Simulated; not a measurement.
**Ti: relaxing cell and atoms and phonons**

The task, for Ti: 2 runs in a chain (relaxing cell and atoms and phonons).

Method: DFT LDA, scalar-relativistic, plane waves, PAW.

**Experimental background.**

From “Impact of oxygen ordering on titanium lattice parameters”, 2024, arxiv:2402.07147, for a bulk crystal of Ti at 298 K: lattice constant a 2.9536 ± 0.0001 Å; lattice constant c 4.685 ± 0.0001 Å.

The results are compared with them further down.

## (1) The structure to begin with

It takes space group P6_3/mmc (No. 194, hexagonal). The conventional cell has a = 2.950 Å, b = 2.950 Å, c = 4.680 Å, α = 90.00°, β = 90.00°, γ = 120.00°. Around Ti (site symmetry -6m2) lie 12 Ti at 2.89 to 2.95 Å.

As a file:

```cif
data_structure
_symmetry_space_group_name_H-M 'P 1'
_symmetry_Int_Tables_number 1
_cell_length_a 2.9500
_cell_length_b 2.9500
_cell_length_c 4.6800
_cell_angle_alpha 90.000
_cell_angle_beta 90.000
_cell_angle_gamma 120.000
_cell_volume 35.27
loop_
_atom_site_label
_atom_site_type_symbol
_atom_site_fract_x
_atom_site_fract_y
_atom_site_fract_z
_atom_site_occupancy
Ti1 Ti 0.33333 0.66667 0.25000 1
Ti2 Ti 0.66667 0.33333 0.75000 1
```

## (2) Relaxing cell and atoms: Ti, no spin

Input file input.yaml:

```yaml
crystal:
  lattice:
    - [2.95, 0.0, 0.0]
    - [-1.475, 2.5547749412, 0.0]
    - [0.0, 0.0, 4.68]
  atoms:
    - { symbol: Ti, position: [0.3333333333, 0.6666666667, 0.25] }
    - { symbol: Ti, position: [0.6666666667, 0.3333333333, 0.75] }
scf:
  occupations: { method: gaussian, width: 0.1 }
output:
  forces: true
  stress: true
  eigenvalues: true
hamiltonian:
  xc: lda
kpoints:
  mp_grid: { grid: [16, 16, 10] }
relax:
  f_tol: 0.005
  max_steps: 60
  cell: { stress_tol: 0.02 }
```

Started as:

```console
dft run input.yaml --threads 4 --pin off --max-ram 8192MiB --backend cpu --events-out ev --progress --plain --runs-dir out
```

What it wrote:

```text
Warning: RAYON_NUM_THREADS=4 ignored (pool sized by the plan → 4); use --threads N
Engine: dft, x86_64-unknown-linux-gnu
Pseudopotentials: kind: paw
Pseudopotential: Ti, paw, valence charge 12, recommended cutoff 420 eV (normal), Ti.paw
Functional definition: SPW92
  exchange = slater_x
  correlation = pw_c
Crystal: 2 atoms, lattice volume = 35.271 Å³
Basis set: ecut = 420 eV, 687 PW (Γ)
Bands: 16, of which v1, the nominal top of the filled ones, is band 12 counted from 1 (11 counted from 0)
Symmetry: 24 space group operations
Space group: P63/mmc (ITA 194), of the structure as read, at distance tolerance 3.3e-5 Å
k-points: 180 of 2560
Non-local potential: Ti, projectors of the file, l = 0: 3, l = 1: 2, l = 2: 3, l = 3: 1
PAW form: soft (Blöchl's): semilocal exchange-correlation on the pseudo side does not see the compensation charge
PAW frozen core: Ti, regenerated for the run's functional, and the local potential with it (the file was generated under x = pbe(κ = 0.804, μ = 0.2195149727645171), c = pbe(β = 0.06672455060314922))
PAW one-centre angular grid: Ti, 590 points (default); XC on 64 Gauss nodes
Initial density: superposition of atomic densities (neutral atoms: chi_scale 0, normalization atom), corrected by the library's trained network
Initial wavefunctions: pseudopotential atomic-orbital guess
Functional: x = slater, c = lda
SCF iter   1: F=—  HF=-4900.508543 eV  |F-HF|=—  |Δ(HF+E_count)|=         —  Δρ=6.72e-3  dr2=6.80e-3  ethr=1.77e-3  ⟨swp⟩=3.8  Hψ=11719  notcnv=0
preconditioner: auto → none  [metal: Δε(μ)=0.015 eV  Ē_g=2.762 eV  σ=0.100 eV  W_gap=0.09  n_scr=8 (ndim 8)  ℏωp=17.7 eV  f_vac=0.000  D(μ)=2.12/eV (n_scr^D=22)  sad-step TF]
SCF iter   2: F=—  HF=-4900.506875 eV  |F-HF|=—  |Δ(HF+E_count)|=   1.67e-3  Δρ=3.18e-3  dr2=1.39e-3  ethr=2.83e-5  ⟨swp⟩=1.2  Hψ=4519  notcnv=0
SCF iter   3: F=—  HF=-4900.506859 eV  |F-HF|=—  |Δ(HF+E_count)|=   1.64e-5  Δρ=4.81e-4  dr2=3.03e-5  ethr=5.78e-6  ⟨swp⟩=2.6  Hψ=4786  notcnv=0
SCF iter   4: F=—  HF=-4900.506865 eV  |F-HF|=—  |Δ(HF+E_count)|=   6.17e-6  Δρ=7.55e-5  dr2=1.80e-6  ethr=1.26e-7  ⟨swp⟩=2.2  Hψ=3935  notcnv=0
iter 5 did not close the SCF: its close was put off for the readings that it lacked (scf_convergence_deferred on its scf_iter line)
SCF iter   5: F=-4900.506864 eV  HF=-4900.506864 eV  |F-HF|=1.67e-8  |Δ(HF+E_count)|=   5.46e-7  Δρ=7.14e-6  dr2=1.11e-8  ethr=7.48e-9  ⟨swp⟩=3.0  Hψ=5277  notcnv=0
SCF iter   6: F=-4900.506864 eV  HF=-4900.506864 eV  |F-HF|=3.91e-11  |Δ(HF+E_count)|=   1.86e-8  Δρ=6.39e-7  dr2=6.53e-11  ethr=4.62e-11  ⟨swp⟩=1.3  Hψ=8832  notcnv=0
SCF 1 converged in 6 iterations: F = -4900.506864 eV  dr2 = 6.53e-11
relax step   1: F+E_penalty+E_count = -4900.50686425 eV  Δ(F+E_penalty+E_count) = +0.000e0 eV  max|allowed force component| = 5.320e-17 eV/Å  Δτ_max = 0.0000 Å  P = -9.840 GPa  Ω = 35.271 Å³  (6 SCF iters, dr2 threshold 1.00e-7 eV, accepted)
Crystal: 2 atoms, lattice volume = 30.415 Å³
Basis set: ecut = 420 eV, 603 PW (Γ)
Initial density: handed on by an earlier stage of this run
Initial wavefunctions: those handed on with the density
iter 1 solved again at ethr=3.51e-5 eV; its pass at ethr=3.10e-3 eV (dr2=8.43e-3 eV) is discarded
SCF iter   1: F=—  HF=-4900.566150 eV  |F-HF|=—  |Δ(HF+E_count)|=         —  Δρ=5.54e-3  dr2=8.73e-3  ethr=3.51e-5  ⟨swp⟩=1.0  Hψ=19179  notcnv=0
preconditioner: auto → none  [metal: Δε(μ)=0.037 eV  Ē_g=3.148 eV  σ=0.100 eV  W_gap=0.20  n_scr=8 (ndim 8)  ℏωp=19.0 eV  f_vac=0.000  D(μ)=1.71/eV (n_scr^D=22)]
SCF iter   2: F=—  HF=-4900.565333 eV  |F-HF|=—  |Δ(HF+E_count)|=   8.17e-4  Δρ=1.92e-3  dr2=4.30e-4  ethr=3.51e-5  ⟨swp⟩=2.8  Hψ=4864  notcnv=0
SCF iter   3: F=—  HF=-4900.565974 eV  |F-HF|=—  |Δ(HF+E_count)|=   6.41e-4  Δρ=5.46e-4  dr2=3.31e-5  ethr=1.79e-6  ⟨swp⟩=2.0  Hψ=3534  notcnv=0
SCF iter   4: F=—  HF=-4900.566094 eV  |F-HF|=—  |Δ(HF+E_count)|=   1.20e-4  Δρ=6.25e-5  dr2=1.11e-6  ethr=1.38e-7  ⟨swp⟩=2.0  Hψ=3578  notcnv=0
iter 5 did not close the SCF: its close was put off for the readings that it lacked (scf_convergence_deferred on its scf_iter line)
SCF iter   5: F=-4900.566094 eV  HF=-4900.566094 eV  |F-HF|=6.53e-9  |Δ(HF+E_count)|=   1.20e-7  Δρ=6.57e-6  dr2=7.44e-9  ethr=4.63e-9  ⟨swp⟩=2.0  Hψ=3520  notcnv=0
SCF iter   6: F=-4900.566094 eV  HF=-4900.566094 eV  |F-HF|=6.73e-11  |Δ(HF+E_count)|=   3.81e-9  Δρ=6.81e-7  dr2=3.30e-11  ethr=3.10e-11  ⟨swp⟩=1.2  Hψ=8694  notcnv=0
SCF 2 converged in 6 iterations: F = -4900.566094 eV  dr2 = 3.30e-11
relax step   2: F+E_penalty+E_count = -4900.56609373 eV  Δ(F+E_penalty+E_count) = -5.923e-2 eV  max|allowed force component| = 4.441e-16 eV/Å  Δτ_max = 0.0000 Å  P = +7.992 GPa  Ω = 30.415 Å³  energy of the carried Pulay correction = +1.103e-3 eV  (6 SCF iters, dr2 threshold 2.00e-7 eV, accepted)
Crystal: 2 atoms, lattice volume = 32.417 Å³
Basis set: ecut = 420 eV, 627 PW (Γ)
iter 1 solved again at ethr=5.90e-6 eV; its pass at ethr=3.10e-3 eV (dr2=1.42e-3 eV) is discarded
SCF iter   1: F=—  HF=-4900.607687 eV  |F-HF|=—  |Δ(HF+E_count)|=         —  Δρ=2.20e-3  dr2=1.47e-3  ethr=5.90e-6  ⟨swp⟩=1.1  Hψ=19024  notcnv=0
preconditioner: auto → none  [metal: Δε(μ)=0.026 eV  Ē_g=2.946 eV  σ=0.100 eV  W_gap=0.15  n_scr=8 (ndim 8)  ℏωp=18.4 eV  f_vac=0.000  D(μ)=1.95/eV (n_scr^D=22)]
SCF iter   2: F=—  HF=-4900.607696 eV  |F-HF|=—  |Δ(HF+E_count)|=   8.92e-6  Δρ=8.43e-4  dr2=8.76e-5  ethr=5.90e-6  ⟨swp⟩=2.2  Hψ=3884  notcnv=0
SCF iter   3: F=—  HF=-4900.607846 eV  |F-HF|=—  |Δ(HF+E_count)|=   1.49e-4  Δρ=2.13e-4  dr2=5.87e-6  ethr=3.65e-7  ⟨swp⟩=2.1  Hψ=3728  notcnv=0
iter 4 did not close the SCF: its close was put off for the readings that it lacked (scf_convergence_deferred on its scf_iter line)
SCF iter   4: F=-4900.607867 eV  HF=-4900.607867 eV  |F-HF|=7.53e-8  |Δ(HF+E_count)|=   2.18e-5  Δρ=2.46e-5  dr2=1.83e-7  ethr=2.44e-8  ⟨swp⟩=2.0  Hψ=3640  notcnv=0
iter 5 did not close the SCF: its close was put off for the readings that it lacked (scf_convergence_deferred on its scf_iter line)
SCF iter   5: F=-4900.607867 eV  HF=-4900.607867 eV  |F-HF|=1.26e-9  |Δ(HF+E_count)|=   4.15e-8  Δρ=2.81e-6  dr2=1.51e-9  ethr=7.63e-10  ⟨swp⟩=2.0  Hψ=3492  notcnv=0
SCF iter   6: F=-4900.607867 eV  HF=-4900.607867 eV  |F-HF|=9.09e-12  |Δ(HF+E_count)|=  7.49e-10  Δρ=3.00e-7  dr2=7.55e-12  ethr=6.30e-12  ⟨swp⟩=1.0  Hψ=8695  notcnv=0
the search or the solves at the SCF's close seem to have found levels that the self-consistency loop had missed (the run counts 1). By its estimate they hold under 1e-12 electrons; where the run keeps them, the occupations were computed again with them
SCF 3 converged in 6 iterations: F = -4900.607867 eV  dr2 = 7.55e-12
relax step   3: F+E_penalty+E_count = -4900.60786737 eV  Δ(F+E_penalty+E_count) = -4.177e-2 eV  max|allowed force component| = 1.110e-16 eV/Å  Δτ_max = 0.0000 Å  P = -0.830 GPa  Ω = 32.417 Å³  energy of the carried Pulay correction = +6.290e-4 eV  (6 SCF iters, dr2 threshold 2.00e-7 eV, accepted)
[... 14 lines left out ...]
relax step   4: F+E_penalty+E_count = -4900.60848183 eV  Δ(F+E_penalty+E_count) = -6.145e-4 eV  max|allowed force component| = 5.089e-16 eV/Å  Δτ_max = 0.0000 Å  P = -0.060 GPa  Ω = 32.219 Å³  energy of the carried Pulay correction = +6.744e-4 eV  (6 SCF iters, dr2 threshold 2.00e-7 eV, accepted)
[... 14 lines left out ...]
relax step   5: F+E_penalty+E_count = -4900.60849383 eV  Δ(F+E_penalty+E_count) = -1.200e-5 eV  max|allowed force component| = 6.661e-16 eV/Å  Δτ_max = 0.0000 Å  P = +0.005 GPa  Ω = 32.203 Å³  energy of the carried Pulay correction = +6.780e-4 eV  (6 SCF iters, dr2 threshold 4.47e-8 eV, accepted)
[... 15 lines left out ...]
relax step   6: F+E_penalty+E_count = -4900.60849472 eV  Δ(F+E_penalty+E_count) = -8.969e-7 eV  max|allowed force component| = 1.573e-16 eV/Å  Δτ_max = 0.0000 Å  P = -0.000 GPa  Ω = 32.205 Å³  energy of the carried Pulay correction = +6.775e-4 eV  (7 SCF iters, dr2 threshold 1.80e-9 eV, accepted)
[... 16 lines left out ...]
relax step   7: F+E_penalty+E_count = -4900.60814160 eV  Δ(F+E_penalty+E_count) = +3.531e-4 eV  max|allowed force component| = 9.252e-17 eV/Å  Δτ_max = 0.0000 Å  P = -0.026 GPa  Ω = 32.205 Å³  stress off target by 2.63e-2 GPa  SCF on the basis re-selected at this cell (its energy is not comparable with the rows above)  (9 SCF iters)
[... 15 lines left out ...]
relax step   8: F+E_penalty+E_count = -4900.60814360 eV  Δ(F+E_penalty+E_count) = -1.991e-6 eV  max|allowed force component| = 8.234e-16 eV/Å  Δτ_max = 0.0000 Å  P = +0.000 GPa  Ω = 32.198 Å³  energy of the carried Pulay correction = +1.476e-6 eV  (6 SCF iters, accepted)
iter 1 solved again at ethr=3.33e-10 eV; its pass at ethr=3.10e-3 eV (dr2=7.99e-8 eV) is discarded
SCF iter   1: F=—  HF=-4900.608142 eV  |F-HF|=—  |Δ(HF+E_count)|=         —  Δρ=2.21e-7  dr2=1.62e-12  ethr=3.33e-10  ⟨swp⟩=3.0  Hψ=20429  notcnv=0
iter 2 did not close the SCF: its close was put off for the readings that it lacked (scf_convergence_deferred on its scf_iter line)
SCF iter   2: F=-4900.608142 eV  HF=-4900.608142 eV  |F-HF|=1.82e-12  |Δ(HF+E_count)|=  5.46e-12  Δρ=1.13e-7  dr2=7.63e-13  ethr=1.00e-12  ⟨swp⟩=1.2  Hψ=2948  notcnv=0
iter 3 did not close the SCF: its close was put off for the readings that it lacked (scf_convergence_deferred on its scf_iter line)
SCF iter   3: F=-4900.608142 eV  HF=-4900.608142 eV  |F-HF|=1.82e-12  |Δ(HF+E_count)|=  2.73e-12  Δρ=2.83e-8  dr2=2.04e-13  ethr=1.00e-12  ⟨swp⟩=1.0  Hψ=2880  notcnv=0
iter 4 did not close the SCF: its close was put off for the readings that it lacked (scf_convergence_deferred on its scf_iter line)
SCF iter   4: F=-4900.608142 eV  HF=-4900.608142 eV  |F-HF|=9.09e-13  |Δ(HF+E_count)|=    0.00e0  Δρ=2.94e-9  dr2=1.26e-15  ethr=1.00e-12  ⟨swp⟩=1.0  Hψ=2880  notcnv=0
iter 5 did not close the SCF: its close was put off for the readings that it lacked (scf_convergence_deferred on its scf_iter line)
SCF iter   5: F=-4900.608142 eV  HF=-4900.608142 eV  |F-HF|=9.09e-13  |Δ(HF+E_count)|=    0.00e0  Δρ=7.14e-10  dr2=1.29e-16  ethr=1.00e-12  ⟨swp⟩=1.0  Hψ=2880  notcnv=0
SCF iter   6: F=-4900.608142 eV  HF=-4900.608142 eV  |F-HF|=1.82e-12  |Δ(HF+E_count)|=  9.09e-13  Δρ=2.08e-10  dr2=6.76e-18  ethr=1.00e-12  ⟨swp⟩=1.0  Hψ=6487  notcnv=0
SCF 9 converged in 6 iterations: F = -4900.608142 eV  dr2 = 6.76e-18
relax step   9: F+E_penalty+E_count = -4900.60814207 eV  Δ(F+E_penalty+E_count) = +1.523e-6 eV  max|allowed force component| = 8.142e-16 eV/Å  Δτ_max = 0.0000 Å  P = +0.000 GPa  Ω = 32.198 Å³  stress off target by 3.86e-4 GPa  SCF on the basis re-selected at this cell (its energy is not comparable with the rows above)  (6 SCF iters)
basis re-selected at this cell: Δ(F+E_penalty+E_count) = +1.523e-6 eV, ΔP = -0.000 GPa vs the last step (what re-selecting the basis moved, of the pressure what is left beyond the Pulay correction that the steps carried, after the strain that the cell walked since its last selection, with what the two solves' SCF thresholds leave and, on support functions, any second-order correction that the steps lacked; it is no measure of the basis error at this ecutwfc). This SCF's stress stands 3.86e-4 GPa from its target on what of the cell is left free (relax.cell.stress_tol is 2.00e-2 GPa) and its largest allowed force component is 8.14e-16 eV/Å (relax.f_tol is 5.00e-3 eV/Å): within both
SCF converged after 6 iterations
Free energy (F): -4900.608142 eV
Harris-Foulkes:  -4900.608142 eV  (|F-HF|=1.82e-12)
Internal energy: -4900.598579 eV  (E = F + TS)
E sigma→0 (E₀):  -4900.603361 eV
Entropy (-TS):   -0.009563 eV (-4.781 meV/atom)
Fermi energy:    14.301748 eV
--- Per-component energies (eV) ---
  E_band       = -285.644156
  E_kinetic    = 548.305095
  E_local      = -1549.922710  (includes V_loc(G=0)·N_el)
  E_nonlocal   = 24.467677
  E_hartree    = 640.193774
  E_xc         = -194.348819
  E_vxc        = -244.624907  (∫ρ·V_xc dr)
  E_paw        = -1998.539356  (= ΣΔE_a)
  E_vpaw       = -344.257064  (= ΣTr[D̂ρ^β])
  E_aug_tail   = 0.000204  (compensation charges beyond the density's cutoff)
  E_ewald      = -2371.406345
  E_core_change = 0.651901  (= ΣΔE_core)
  E_smearing   = -0.009563  (= −TS)
  E_closure    = 0.000000  (closes the sum)
  Σ components = -4900.608142   (vs F -4900.608142, Δ=0.00e0)
--- Forces (eV/Å), atoms counted from 1 ---
  atom   1  Ti     0.00000000     0.00000000     0.00000000
  atom   2  Ti     0.00000000    -0.00000000    -0.00000000
  max |Σ_I F_I| component: 3.70e-17 eV/Å
--- Stress (GPa, compression-positive) ---
        0.000386      -0.000000       0.000000
        0.000000       0.000386       0.000000
        0.000000       0.000000      -0.000130
  P = ⅓ Tr σ = 0.0002 GPa (0.002 kbar)
--- Band table (eV; the first three rows and the last of 180) ---
  k-point 0: bands = ["-41.8300", "-41.6334", "-18.8467", "-18.0129", "-18.0129", "-17.9132", "-17.8821", "-17.8821", "8.0252", "11.4304", "15.0797", "15.0797", "15.2267", "15.3943", "15.6397", "15.6397"]
  k-point 1: bands = ["-41.8253", "-41.6383", "-18.8249", "-18.0098", "-18.0098", "-17.9372", "-17.8853", "-17.8853", "8.1164", "11.4049", "15.0312", "15.0312", "15.1750", "15.2193", "15.5867", "15.5867"]
  k-point 2: bands = ["-41.8115", "-41.6525", "-18.7613", "-18.0065", "-18.0005", "-18.0005", "-17.8947", "-17.8947", "8.3840", "11.2977", "14.8241", "14.9445", "14.9445", "15.0287", "15.4493", "15.4493"]
  k-point 179: bands = ["-41.6167", "-41.6167", "-18.6127", "-18.6127", "-18.3620", "-18.3620", "-18.0416", "-18.0416", "12.7750", "12.7750", "13.2795", "13.2795", "14.1385", "14.1385", "16.0711", "16.0711"]
--- Relaxed structure (7 steps of the walk, 7 accepted, 2 SCFs on fresh bases) ---
  F+E_penalty+E_count = -4900.60814207 eV   max|allowed force component| = 8.142e-16 eV/Å   (the final SCF, on the basis selected at the relaxed cell)
  cell:  # Å, volume = 32.1983 Å³
    - [2.8638383357986914, 1.185951219558718e-33, 0.0]
    - [-1.4319191678993457, 2.4801567511334164, -2.8635090074743724e-18]
    - [0.0, -5.245558792266677e-18, 4.533203609535712]
  atoms:
    - { symbol: Ti, position: [0.33333333333333337, 0.6666666666666667, 0.25] }
    - { symbol: Ti, position: [0.6666666666666667, 0.33333333333333337, 0.75] }
```

Run time: 7.9 s. Hardware: 4 threads of Intel Xeon 6975P-C (Granite Rapids), shared host; peak memory 0.47 GiB.

The steps of the relaxation:

```
step  E - E(step 1) (eV/cell)  largest force component (eV/Å)  pressure (GPa)  volume (Å³)
   1                   0.0000                          0.0000           -9.84        35.27
   2                  -0.0592                          0.0000            7.99        30.42
   3                  -0.1010                          0.0000           -0.83        32.42
   4                  -0.1016                          0.0000           -0.06        32.22
   5                  -0.1016                          0.0000            0.00        32.20
   6                  -0.1016                          0.0000            0.00        32.20
   7                  -0.1013                          0.0000           -0.03        32.20
   8                  -0.1013                          0.0000            0.00        32.20
   9                  -0.1013                          0.0000            0.00        32.20
```

Step 1 is the start. Steps 7, 9 each repeat the geometry before them on a plane-wave basis chosen anew, so the energy can jump there without any move.

|  | before | after | change |
| --- | --- | --- | --- |
| a (Å) | 2.950 | 2.864 | -2.9 % |
| b (Å) | 2.950 | 2.864 | -2.9 % |
| c (Å) | 4.680 | 4.533 | -3.1 % |
| volume (Å³/atom) | 17.64 | 16.10 | -8.7 % |
| shortest distance (Å) | 2.894 | 2.806 | -3.1 % |
| space group (0.01 Å) | P6_3/mmc | P6_3/mmc | same |

The run keeps the 24 symmetry operations of the start, so it could not have lowered the symmetry.

(Part 1 of 2 ends here.)
